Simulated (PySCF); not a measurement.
**BrCl (bromine chloride): PBE0/def2-TZVPPD**

Aim: the vertical electron affinity of BrCl (bromine chloride) at PBE0/def2-TZVPPD, from 2 runs. 

Program for the calculation: PySCF 2.14.0.

1 further run of the same task is left out (set aside as unsound or not needed).

**What was measured.**

NIST CCCBDB quotes, for the gas: dipole moment 0.52 D.

The results are compared with them further down.

### Step 1. The system as given

BrCl has 2 atoms, charge 0, and is taken as a singlet. As SMILES, `ClBr`. The bond length is the measured one.

Bond lengths: Cl1–Br2 2.136 Å.

### Step 2. A single-point energy at PBE0/def2-TZVPPD

Contents of input.py:

```python
from pyscf import gto, dft

mol = gto.M(
    atom=[
    ('Cl', (0.000000, 0.000000, 0.000000)),
    ('Br', (0.000000, 0.000000, 2.136065)),
],
    basis='def2-tzvppd',
    verbose=4,
    spin=0,
    max_memory=1860,
)

ks = dft.RKS(mol, xc='pbe0')
ks.conv_tol = 1e-10
ks.grids.level = 5
ks.kernel()
if not ks.converged:
    ks = ks.newton().run(ks.mo_coeff, ks.mo_occ)

e_final = ks.e_tot
print('E = %.10f Eh' % e_final)
```

On the command line:

```sh
$ OMP_NUM_THREADS=1 python input.py
```

Log:

```text
PySCF version 2.14.0

[INPUT] num. atoms = 2
[INPUT] num. electrons = 52
[INPUT] charge = 0
[INPUT] spin (= nelec alpha-beta = 2S) = 0
[INPUT] symmetry False subgroup None
[INPUT] Mole.unit = angstrom
[INPUT] Symbol           X                Y                Z      unit          X                Y                Z       unit  Magmom
[INPUT]  1 Cl     0.000000000000   0.000000000000   0.000000000000 AA    0.000000000000   0.000000000000   0.000000000000 Bohr   0.0
[INPUT]  2 Br     0.000000000000   0.000000000000   2.136065000000 AA    0.000000000000   0.000000000000   4.036577834269 Bohr   0.0

nuclear repulsion = 147.402087716151
number of shells = 36
number of NR pGTOs = 184
number of NR cGTOs = 108
basis = def2-tzvppd
ecp = {}

******** <class 'pyscf.dft.rks.RKS'> ********
method = RKS
initial guess = minao
damping factor = 0
level_shift factor = 0
DIIS = <class 'pyscf.scf.diis.CDIIS'>
diis_start_cycle = 1
diis_space = 8
diis_damp = 0
SCF conv_tol = 1e-10
SCF conv_tol_grad = None
SCF max_cycles = 50
direct_scf = True
direct_scf_tol = 1e-13
XC library pyscf.dft.libxc version 7.0.0
    S. Lehtola, C. Steigemann, M. J.T. Oliveira, and M. A.L. Marques.,  SoftwareX 7, 1–5 (2018)
XC functionals = pbe0
radial grids:
    Treutler-Ahlrichs [JCP 102, 346 (1995); DOI:10.1063/1.469408] (M4) radial grids

becke partition: Becke, JCP 88, 2547 (1988); DOI:10.1063/1.454033
pruning grids: <function nwchem_prune>
grids dens level: 5
symmetrized grids: False
atomic radii adjust function: <function treutler_atomic_radii_adjust>
small_rho_cutoff = 0
Set gradient conv threshold to 1e-05
Initial guess from minao.
tot grids = 87784
init E= -3032.96932100623
  HOMO = -0.29959781054849  LUMO = -0.16104206273021  gap/eV = 3.77029
cycle= 1 E= -3033.88816133061  delta_E= -0.919  |g|= 0.344  |ddm|= 1.43
  HOMO = -0.315210385266226  LUMO = -0.138057091075691  gap/eV = 4.82059
cycle= 2 E= -3033.88484639637  delta_E= 0.00331  |g|= 0.329  |ddm|= 0.345
  HOMO = -0.305780142469029  LUMO = -0.125952033462582  gap/eV = 4.89337
cycle= 3 E= -3033.89873792163  delta_E= -0.0139  |g|= 0.0639  |ddm|= 0.244
  HOMO = -0.307681507221268  LUMO = -0.125048559481886  gap/eV = 4.96970
cycle= 4 E= -3033.89978329895  delta_E= -0.00105  |g|= 0.0149  |ddm|= 0.065
  HOMO = -0.308889333760782  LUMO = -0.125993038812396  gap/eV = 4.97686
cycle= 5 E= -3033.89984522847  delta_E= -6.19e-05  |g|= 0.00293  |ddm|= 0.0136
  HOMO = -0.308651705146677  LUMO = -0.125693653902403  gap/eV = 4.97854
cycle= 6 E= -3033.89984713077  delta_E= -1.9e-06  |g|= 0.000539  |ddm|= 0.00221
  HOMO = -0.308630020790046  LUMO = -0.125664540096725  gap/eV = 4.97874
cycle= 7 E= -3033.89984718226  delta_E= -5.15e-08  |g|= 5.81e-05  |ddm|= 0.00034
  HOMO = -0.308643175625672  LUMO = -0.125677984626897  gap/eV = 4.97874
cycle= 8 E= -3033.899847183  delta_E= -7.46e-10  |g|= 8.01e-06  |ddm|= 7.13e-05
  HOMO = -0.308642399841214  LUMO = -0.125677429858495  gap/eV = 4.97873
cycle= 9 E= -3033.89984718302  delta_E= -2e-11  |g|= 6.84e-07  |ddm|= 8.68e-06
  HOMO = -0.308642349954444  LUMO = -0.125677310367099  gap/eV = 4.97873
Extra cycle  E= -3033.89984718302  delta_E= 9.09e-13  |g|= 9.54e-07  |ddm|= 1.49e-06
converged SCF energy = -3033.89984718302
E = -3033.8998471830 Eh
```

Wall time 9.6 s (1 thread of Arm Neoverse V1, shared host); peak memory 0.53 GiB.

### Step 3. The doublet anion, same level

Contents of calc.py:

```python
from pyscf import gto, dft

molecule = gto.M(
    atom=[
    ('Cl', (0.000000, 0.000000, 0.000000)),
    ('Br', (0.000000, 0.000000, 2.136065)),
],
    verbose=3,
    spin=1,
    basis='def2-tzvppd',
    charge=-1,
    max_memory=1860,
)

calc0 = dft.UKS(molecule, xc='pbe0')
calc0.grids.level = 5
calc0.conv_tol = 1e-10
calc0.kernel()
if not calc0.converged:
    calc0 = calc0.newton().run(calc0.mo_coeff, calc0.mo_occ)

e_tot = calc0.e_tot
print('Final energy', e_tot)
```

On the command line:

```sh
$ OMP_NUM_THREADS=1 python calc.py
```

Log:

```text
WARN: HOMO -0.161042062730225 >= LUMO -0.161042062730221

converged SCF energy = -3033.94470015072  <S^2> = 0.75277371  2S+1 = 2.0027718
Final energy -3033.944700150717
```

Run time: 19 s. Hardware: 1 thread of Arm Neoverse V1, shared host; peak memory 0.54 GiB.

### Step 4. Results

At PBE0/def2-TZVPPD:

```
                                         quantity           value
                       singlet BrCl: total energy  -3033.89985 Eh
                      singlet BrCl: dipole moment          0.45 D
                        singlet BrCl: HOMO energy        -8.40 eV
                        singlet BrCl: LUMO energy        -3.42 eV
                      singlet BrCl: HOMO–LUMO gap         4.98 eV
                      doublet anion: total energy  -3033.94470 Eh
doublet anion: HOMO energy (highest over α and β)         0.85 eV
 doublet anion: LUMO energy (lowest over α and β)         3.38 eV
                              doublet anion: ⟨S²⟩           0.753
vertical electron affinity (to the doublet anion)        1.221 eV
```

**Reading.** At fixed nuclei the extra electron is bound by 1.22 eV (28 kcal/mol). At PBE0/def2-TZVPPD: The measured dipole moment is 0.52 D (NIST CCCBDB); the computed value is 0.07 D (13 %) too low. The HOMO (doublet anion) lies at positive energy, 0.85 eV; only total energies tell whether the electron is bound.
